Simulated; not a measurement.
A run of the program:

input.yaml

```yaml
crystal:
  lattice:
    - [2.6746398389, 0.0, 0.0]
    - [-1.3373199195, 2.3163060465, 0.0]
    - [0.0, 0.0, 4.102521]
  atoms:
    - { symbol: Ir, position: [0.6666666667, 0.3333333333, 0.5], spin: 0.6 }
    - { symbol: Co, position: [0.0, 0.0, 0.0], spin: 2.0 }
hamiltonian:
  xc: pbe
  pseudopotentials: { kind: paw }
magnetization:
  spin_polarized: true
  initial_magnetization: 2.6
  spin_locking: { lock_magnetization: hard }
kpoints:
  mp_grid: { grid: [10, 10, 6] }
scf:
  occupations: { method: fermi_dirac, width: 0.05 }
  lower_state_search: "off"
output:
  forces: true
  stress: true
  eigenvalues: true
```

Potentials or basis: built-in PAW.

Command:

```bash
$ dft run input.yaml --threads 2 --pin off --max-ram 5632MiB --backend cpu --events-out ev --progress --plain --runs-dir out
```

Hardware: 2 threads of Arm Neoverse V2, with other jobs on the host.

Task: Estimate the wall time of this run.

Result: Wall time 5.1 s on 2 threads of Arm Neoverse V2, with other jobs on the host, peak memory 0.33 GiB. Counts: scf iterations 13, plane waves 523, k points 56, bands 23.
